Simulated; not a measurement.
**Ge: optical response**

Aim: for Ge, get the dielectric function, estimate band transport and read the electric field gradients at the nuclei.

Method: DFT PBE, scalar-relativistic, plane waves, PAW.

2 further runs of the same task are left out: 2 set aside as unsound or not needed.

### 1 The system as given

Symmetry: P6_3/mmc, No. 194, hexagonal system. Conventional cell: a = 4.058 Å, b = 4.058 Å, c = 6.696 Å, α = 90.00°, β = 90.00°, γ = 120.00°. Ge (site symmetry 3m) has 4 Ge at 2.49 to 2.51 Å as nearest neighbours.

Coordinates:

```cif
data_structure
_symmetry_space_group_name_H-M 'P6_3/mmc'
_symmetry_Int_Tables_number 194
_cell_length_a 4.0581
_cell_length_b 4.0581
_cell_length_c 6.6963
_cell_angle_alpha 90.000
_cell_angle_beta 90.000
_cell_angle_gamma 120.000
_cell_volume 95.50
loop_
_atom_site_label
_atom_site_type_symbol
_atom_site_symmetry_multiplicity
_atom_site_Wyckoff_symbol
_atom_site_fract_x
_atom_site_fract_y
_atom_site_fract_z
_atom_site_occupancy
Ge1 Ge 4 f 0.66667 0.33333 0.06290 1
```

It goes back to an entry of the Materials Project, which need not be the stable form.

This cell was relaxed beforehand with the same method: volume 23.88 Å³/atom, gap on the mesh none (metal).

### 2 Optical spectrum

Contents of input.yaml:

```yaml
crystal:
  lattice:
    - [4.0581236781, 0.0, 0.0]
    - [-2.0290618391, 3.5144381969, 0.0]
    - [0.0, 0.0, 6.6962816871]
  atoms:
    - { symbol: Ge, position: [0.6666666667, 0.3333333333, 0.0629033158] }
    - { symbol: Ge, position: [0.3333333333, 0.6666666667, 0.5629033158] }
    - { symbol: Ge, position: [0.6666666667, 0.3333333333, 0.4370966842] }
    - { symbol: Ge, position: [0.3333333333, 0.6666666667, 0.9370966842] }
basis:
  ecutwfc: 420
kpoints:
  mp_grid: { grid: [12, 12, 6] }
hamiltonian:
  xc: pbe
scf:
  occupations: { method: fermi_dirac, width: 0.15 }
  n_extra_bands: 16
output:
  eigenvalues: true
  optics: { e_range: [0, 14], sigma: 0.1, nscf_kmesh: { grid: [18, 18, 10] } }
checkpoint:
  read: start.run
  write: ck
  compress: false
  write_wavefunctions: false
  write_every: 100000
```

Launch:

```bash
$ dft run input.yaml --threads 1 --pin off --max-ram 3072MiB --backend cpu --events-out ev --progress --plain --runs-dir out
```

What it wrote:

```text
Warning: checkpoint.read: basis.xc_grid differs: saved 2, current 1 (points along each axis for each point of the dense box; where the key is left out runs that use forces, runs that use the stress, dielectric runs by a finite field, finite-displacement phonons, runs of phonons.displacement_patterns under a GGA or a meta-GGA, phonons by method: dfpt, dielectric runs by the response, runs on support functions, runs on PAW files under a meta-GGA or a hybrid on one, runs at kind: all_electron or under a hybrid on a GGA, runs under a text's formulas of a gradient, and runs on PAW files that evaluate rPW86 or Becke's exchange or LYP's correlation can take a finer level, which can go by the root key accuracy; a number is taken as typed: the saved number, typed, holds this deck to the state's level, where the deck is accepted there); the SCF iterates at this deck's level from the saved density; a trajectory continued from that state goes on on another energy surface; basis.xc_grid: 2, typed and accepted, keeps it on the saved one
Warning: RAYON_NUM_THREADS=1 ignored (pool sized by the plan → 1); use --threads N
scf.n_extra_bands = 16 over 28 filled bands (N_el = 56.0): the run solves 44 bands
Engine: dft, x86_64-unknown-linux-gnu
Pseudopotentials: kind: paw
Pseudopotential: Ge, paw, valence charge 14, recommended cutoff 420 eV (normal), Ge.paw
Functional definition: PBE
  parameter kappa = 0.804
  parameter beta = 0.06672455060314922
  exchange = pbe_x(kappa = kappa, mu = beta*pi^2/3)
  correlation = pbe_c(beta = beta)
Crystal: 4 atoms, lattice volume = 95.503 Å³
Basis set: ecut = 420 eV, 1835 PW (Γ)
Bands: 44, of which v1, the nominal top of the filled ones, is band 28 counted from 1 (27 counted from 0)
Symmetry: 24 space group operations
Space group: P63/mmc (ITA 194), of the structure as read, at distance tolerance 4.6e-5 Å
k-points: 76 of 864
Non-local potential: Ge, projectors of the file, l = 0: 2, l = 1: 2, l = 2: 3, l = 3: 1
PAW form: soft (Blöchl's): semilocal exchange-correlation on the pseudo side does not see the compensation charge
PAW one-centre angular grid: Ge, 590 points (default); XC on 64 Gauss nodes
Initial density: read from a saved state, or passed on in memory by an earlier SCF of this step, an earlier step, the calling program or the single point that the run made first
Initial wavefunctions: pseudopotential atomic-orbital guess
Functional: x = pbe(κ = 0.804, μ = 0.2195149727645171), c = pbe(β = 0.06672455060314922)
iter 1 solved again at ethr=4.62e-7 eV; its pass at ethr=3.10e-3 eV (dr2=2.59e-4 eV) is discarded
SCF iter   1: F=—  HF=-17179.871994 eV  |F-HF|=—  |Δ(HF+E_count)|=         —  Δρ=1.24e-6  dr2=4.93e-10  ethr=4.62e-7  ⟨swp⟩=2.6  Hψ=20649  notcnv=0
eigensolver tolerance schedule: the retry pair's looser diagonalisation over-reported the residual by 525047.65 of it (diagonalisation noise at an unbounded share of the residual, at the tolerance the schedule requests for it); recorded, not acted on — ethr = c·dr2/N_el stays at c = 1.0e-1
preconditioner: auto → Kerker (q_TF=auto, 2.496 Å⁻¹)  [metal: Δε(μ)=0.152 eV  Ē_g=26.403 eV  σ=0.150 eV  W_gap=0.25  n_scr=22 (ndim 8)  ℏωp=28.4 eV  f_vac=0.077  D(μ)=0.24/eV (n_scr^D=0)]
SCF iter   2: F=—  HF=-17179.871994 eV  |F-HF|=—  |Δ(HF+E_count)|=   6.93e-8  Δρ=7.82e-7  dr2=2.91e-10  ethr=1.00e-12  ⟨swp⟩=3.1  Hψ=7775  notcnv=0  defer=1
SCF iter   3: F=—  HF=-17179.871994 eV  |F-HF|=—  |Δ(HF+E_count)|=  3.78e-10  Δρ=4.05e-7  dr2=8.88e-11  ethr=1.00e-12  ⟨swp⟩=2.0  Hψ=4859  notcnv=0  defer=1
SCF iter   4: F=—  HF=-17179.871994 eV  |F-HF|=—  |Δ(HF+E_count)|=  1.02e-10  Δρ=1.45e-7  dr2=1.37e-11  ethr=1.00e-12  ⟨swp⟩=2.0  Hψ=4881  notcnv=0  defer=1
SCF iter   5: F=-17179.871994 eV  HF=-17179.871994 eV  |F-HF|=3.64e-12  |Δ(HF+E_count)|=  7.28e-12  Δρ=5.23e-8  dr2=1.23e-12  ethr=1.00e-12  ⟨swp⟩=4.3  Hψ=8435  notcnv=0
SCF 1 converged in 5 iterations: F = -17179.871994 eV  dr2 = 1.23e-12
NSCF: frozen V_eff on 222 k-points
Optics k sum: 0 of 222 k-points
[...]
SCF converged after 5 iterations
Free energy (F): -17179.871994 eV
Harris-Foulkes:  -17179.871994 eV  (|F-HF|=3.64e-12)
Internal energy: -17179.850372 eV  (E = F + TS)
E sigma→0 (E₀):  -17179.861183 eV
Entropy (-TS):   -0.021622 eV (-5.406 meV/atom)
Fermi energy:    7.957895 eV
--- Per-component energies (eV) ---
  E_band       = -630.632935
  E_kinetic    = 443.502183
  E_local      = -10047.616129  (includes V_loc(G=0)·N_el)
  E_nonlocal   = 1672.891787
  E_hartree    = 4403.905660
  E_xc         = -301.147846
  E_vxc        = -256.897624  (∫ρ·V_xc dr)
  E_paw        = -8078.715334  (= ΣΔE_a)
  E_vpaw       = -1250.325485  (= ΣTr[D̂ρ^β])
  E_aug_tail   = 0.001143  (compensation charges beyond the density's cutoff)
  E_ewald      = -5272.671835
  E_smearing   = -0.021622  (= −TS)
  E_closure    = 0.000000  (closes the sum)
  Σ components = -17179.871994   (vs F -17179.871994, Δ=0.00e0)
--- Band table (eV; the first three rows and the last of 76) ---
  k-point 0: bands = ["-16.8809", "-16.8809", "-16.8472", "-16.8472", "-16.8469", "-16.8349", "-16.8239", "-16.8239", "-16.7781", "-16.7781", "-16.6690", "-16.6690", "-16.6548", "-16.6407", "-16.6374", "-16.6374", "-16.6239", "-16.6239", "-16.5958", "-16.5958", "-4.5042", "-2.5685", "0.5286", "6.5284", "6.5284", "7.5238", "7.7432", "7.7877", "8.0442", "8.0442", "10.1984", "10.1984", "10.6509", "12.3939", "12.3939", "14.0047", "15.2362", "15.2362", "16.3087", "17.0286", "17.3600", "17.3600", "17.4185", "18.2826"]
  k-point 1: bands = ["-16.8792", "-16.8792", "-16.8511", "-16.8511", "-16.8459", "-16.8354", "-16.8197", "-16.8197", "-16.7812", "-16.7812", "-16.6666", "-16.6666", "-16.6542", "-16.6418", "-16.6401", "-16.6401", "-16.6211", "-16.6211", "-16.5974", "-16.5974", "-4.4241", "-2.8154", "0.9364", "6.1396", "6.5987", "6.5987", "7.8301", "7.8784", "7.8784", "8.8359", "10.3688", "10.3688", "10.7320", "12.2117", "12.2117", "14.2603", "15.4790", "15.4790", "16.3228", "16.7351", "16.7957", "17.7023", "17.7023", "19.0490"]
  k-point 2: bands = ["-16.8745", "-16.8745", "-16.8590", "-16.8590", "-16.8432", "-16.8371", "-16.8106", "-16.8106", "-16.7892", "-16.7892", "-16.6605", "-16.6605", "-16.6521", "-16.6458", "-16.6458", "-16.6450", "-16.6150", "-16.6150", "-16.6017", "-16.6017", "-4.1873", "-3.3158", "1.9145", "4.6202", "6.8037", "6.8037", "7.5123", "7.5123", "8.0857", "8.9143", "10.7689", "10.7689", "11.7008", "11.7778", "11.7778", "14.7585", "14.8601", "16.0062", "16.1810", "16.1810", "17.9605", "18.6132", "18.6132", "18.6924"]
  k-point 75: bands = ["-16.8951", "-16.8951", "-16.8746", "-16.8746", "-16.8152", "-16.8152", "-16.7587", "-16.7587", "-16.7377", "-16.7377", "-16.7227", "-16.7227", "-16.6919", "-16.6919", "-16.6640", "-16.6640", "-16.5982", "-16.5982", "-16.5761", "-16.5761", "-1.5584", "-1.5584", "-0.0626", "-0.0626", "3.8914", "3.8914", "6.0135", "6.0135", "9.1325", "9.1325", "12.0766", "12.0766", "13.5666", "13.5666", "14.2961", "14.2961", "15.2795", "15.2795", "19.3884", "19.3884", "20.3545", "20.3545", "21.5497", "21.5497"]
```

Run time: 4 min. Hardware: 1 thread of AMD EPYC 9R45 (Zen 5), shared host; peak memory 1.9 GiB.

The spectrum is a sum over interband transitions of independent particles, without local fields or excitons. The Drude term is undamped. The solved bands cover transitions up to 9.4 eV in what follows. From optics.tsv, light polarised along z:

| E (eV) | n | κ | reflectivity | α (10⁵ cm⁻¹) |
| --- | --- | --- | --- | --- |
| 0.4 | 3.56 | 0.35 | 0.32 | 0.14 |
| 0.8 | 4.37 | 0.39 | 0.40 | 0.32 |
| 1.2 | 4.69 | 0.43 | 0.42 | 0.53 |
| 1.6 | 5.19 | 0.64 | 0.46 | 1.04 |
| 2.0 | 5.74 | 1.51 | 0.52 | 3.07 |
| 2.4 | 5.33 | 2.84 | 0.56 | 6.90 |
| 2.8 | 4.91 | 3.51 | 0.58 | 9.96 |
| 3.2 | 3.07 | 4.72 | 0.68 | 15.32 |
| 3.6 | 1.93 | 3.48 | 0.63 | 12.71 |
| 4.0 | 1.97 | 2.45 | 0.47 | 9.94 |
| 4.4 | 2.59 | 2.54 | 0.46 | 11.31 |
| 4.8 | 2.17 | 3.68 | 0.63 | 17.89 |
| 5.2 | 1.46 | 3.29 | 0.65 | 17.36 |
| 5.6 | 1.08 | 3.03 | 0.68 | 17.21 |
| 6.0 | 0.79 | 2.71 | 0.70 | 16.50 |
| 6.4 | 0.67 | 2.40 | 0.69 | 15.60 |
| 6.8 | 0.62 | 2.15 | 0.66 | 14.84 |
| 7.2 | 0.69 | 1.97 | 0.59 | 14.40 |
| 7.6 | 0.58 | 1.94 | 0.63 | 14.95 |
| 8.0 | 0.47 | 1.76 | 0.64 | 14.25 |
| 8.4 | 0.50 | 1.70 | 0.61 | 14.47 |
| 8.8 | 0.42 | 1.61 | 0.64 | 14.40 |
| 9.2 | 0.39 | 1.49 | 0.63 | 13.91 |

### 3 Band transport

Changes to input.yaml since step 2:

```diff
@@ -18,6 +18,5 @@
   occupations: { method: fermi_dirac, width: 0.15 }
-  n_extra_bands: 16
 output:
   eigenvalues: true
-  optics: { e_range: [0, 14], sigma: 0.1, nscf_kmesh: { grid: [18, 18, 10] } }
+  states_by_energy: {}
 checkpoint:
```

Launch:

```bash
$ dft run input.yaml --threads 1 --pin off --max-ram 3072MiB --backend cpu --events-out ev --progress --plain --runs-dir out
```

What it wrote, cut to the lines that bear on the results:

```text
Warning: checkpoint.read: basis.xc_grid differs: saved 2, current 1 (points along each axis for each point of the dense box; where the key is left out runs that use forces, runs that use the stress, dielectric runs by a finite field, finite-displacement phonons, runs of [...]
Warning: RAYON_NUM_THREADS=1 ignored (pool sized by the plan → 1); use --threads N
band count auto-derived: 35 (N_el = 56.0; filled up to band 28; 34 by the electrons, moments and atoms)
[...]
Pseudopotentials: kind: paw
Pseudopotential: Ge, paw, valence charge 14, recommended cutoff 420 eV (normal), Ge.paw
Functional definition: PBE
[...]
Crystal: 4 atoms, lattice volume = 95.503 Å³
Basis set: ecut = 420 eV, 1835 PW (Γ)
Bands: 35, of which v1, the nominal top of the filled ones, is band 28 counted from 1 (27 counted from 0)
Symmetry: 24 space group operations
Space group: P63/mmc (ITA 194), of the structure as read, at distance tolerance 4.6e-5 Å
k-points: 76 of 864
[...]
SCF iter   1: F=—  HF=-17179.871993 eV  |F-HF|=—  |Δ(HF+E_count)|=         —  Δρ=1.42e-6  dr2=6.24e-10  ethr=2.74e-7  ⟨swp⟩=2.0  Hψ=15452  notcnv=0
[...]
SCF iter   3: F=-17179.871994 eV  HF=-17179.871994 eV  |F-HF|=2.58e-10  |Δ(HF+E_count)|=  4.18e-10  Δρ=4.57e-7  dr2=1.01e-10  ethr=1.00e-12  ⟨swp⟩=1.0  Hψ=7705  notcnv=0
[...]
NSCF: frozen V_eff on 8 k-points
SCF converged after 3 iterations
Free energy (F): -17179.871994 eV
[...]
E sigma→0 (E₀):  -17179.861183 eV
Entropy (-TS):   -0.021622 eV (-5.406 meV/atom)
Fermi energy:    7.957892 eV
[...]
--- Band table (eV; the first three rows and the last of 76) ---
[...]
```

It took 6.2 min on 1 thread of AMD EPYC 9R45 (Zen 5), shared host; peak memory 1.1 GiB.

The run writes states_by_energy.tsv. A short post-processing fills those states by a Fermi function and sums the velocity products: constant relaxation time τ, rigid bands.

| T (K) | S xx, yy, zz (μV/K) | σ/τ xx, yy, zz (10²⁰/(Ω·m·s)) | plasma energy (eV) |
| --- | --- | --- | --- |
| 300 | -14.2, -14.2, 75.8 | 0.2, 0.2, 0.0 | 0.87, 0.87, 0.40 |
| 600 | -37.7, -37.7, 24.1 | 0.2, 0.2, 0.0 | 0.94, 0.94, 0.48 |
| 900 | -65.4, -65.4, -78.7 | 0.2, 0.2, 0.1 | 1.05, 1.05, 0.66 |

### 4 Field gradients

Changes to input.yaml since step 3:

```diff
@@ -19,4 +19,6 @@
 output:
+  forces: true
+  stress: true
   eigenvalues: true
-  states_by_energy: {}
+  efg: {}
 checkpoint:
```

Launch:

```bash
$ dft run input.yaml --threads 1 --pin off --max-ram 3072MiB --backend cpu --events-out ev --progress --plain --runs-dir out
```

What it wrote, cut to the lines that bear on the results:

```text
Warning: RAYON_NUM_THREADS=1 ignored (pool sized by the plan → 1); use --threads N
band count auto-derived: 35 (N_el = 56.0; filled up to band 28; 34 by the electrons, moments and atoms)
[...]
Pseudopotentials: kind: paw
Pseudopotential: Ge, paw, valence charge 14, recommended cutoff 420 eV (normal), Ge.paw
Functional definition: PBE
[...]
Crystal: 4 atoms, lattice volume = 95.503 Å³
Basis set: ecut = 420 eV, 1835 PW (Γ), exchange–correlation on 60×60×90 points (8 copies of the dense FFT grid, shifted against one another)
Bands: 35, of which v1, the nominal top of the filled ones, is band 28 counted from 1 (27 counted from 0)
Symmetry: 24 space group operations
Space group: P63/mmc (ITA 194), of the structure as read, at distance tolerance 4.6e-5 Å
k-points: 76 of 864
[...]
  atom   3  Ge    -0.00000000    -0.00000000     0.00005901
  atom   4  Ge     0.00000000     0.00000000     0.00005901
[...]
--- Stress (GPa, compression-positive) ---
        0.000571       0.000000       0.000000
       -0.000000       0.000571       0.000000
        0.000000       0.000000       0.001347
  P = ⅓ Tr σ = 0.0008 GPa (0.008 kbar)
--- PAW observables at the nuclei: V_zz in 10²¹ V/m², potentials from the cell's mean, atoms counted from 1 ---
  atom   1  Ge V_zz =    +0.647847   η = 0.0000   by run symmetry: allowed
            electrostatic potential = -4320.799757 V   contact ρ = none
  atom   2  Ge V_zz =    +0.647847   η = 0.0000   by run symmetry: allowed
            electrostatic potential = -4320.799757 V   contact ρ = none
  atom   3  Ge V_zz =    +0.647847   η = 0.0000   by run symmetry: allowed
            electrostatic potential = -4320.799757 V   contact ρ = none
  atom   4  Ge V_zz =    +0.647847   η = 0.0000   by run symmetry: allowed
            electrostatic potential = -4320.799757 V   contact ρ = none
--- Band table (eV; the first three rows and the last of 76) ---
[...]
```

It took 3.5 s on 1 thread of AMD EPYC 9R45 (Zen 5), shared host; peak memory 0.55 GiB.

One row a distinct site:

| atom | V_zz (10²¹ V/m²) | η |
| --- | --- | --- |
| Ge1 | 0.648 | 0.00 |

### 5 Outcome

```
                                     quantity                  value
          highest peak of ε₂ (z) above 0.3 eV         39.6 at 3.0 eV
                   reflectivity at 2.2 eV (z)                   0.55
plasma energy from the transport run at 300 K          0.87, 0.40 eV
             states at the chemical potential   0.09 per eV per cell
                        largest V_zz, in size  0.65 ×10²¹ V/m² at Ge
```

The conductivity over τ varies by a factor of 4.6 between the axes. κe/(σT) is 2.82×10⁻⁸ W·Ω/K², against 2.44 for the Wiedemann–Franz law. Ge1 feels the strongest gradient, 0.65 ×10²¹ V/m². η is zero at all sites: each lies on an axis of threefold or higher symmetry, or has no gradient. In a metal such response values depend on mesh and smearing, which were not converged here.

Real Ge has a narrow gap, which semilocal functionals close or nearly close; near the undistorted cell a metallic reading is the functional's, not the solid's.
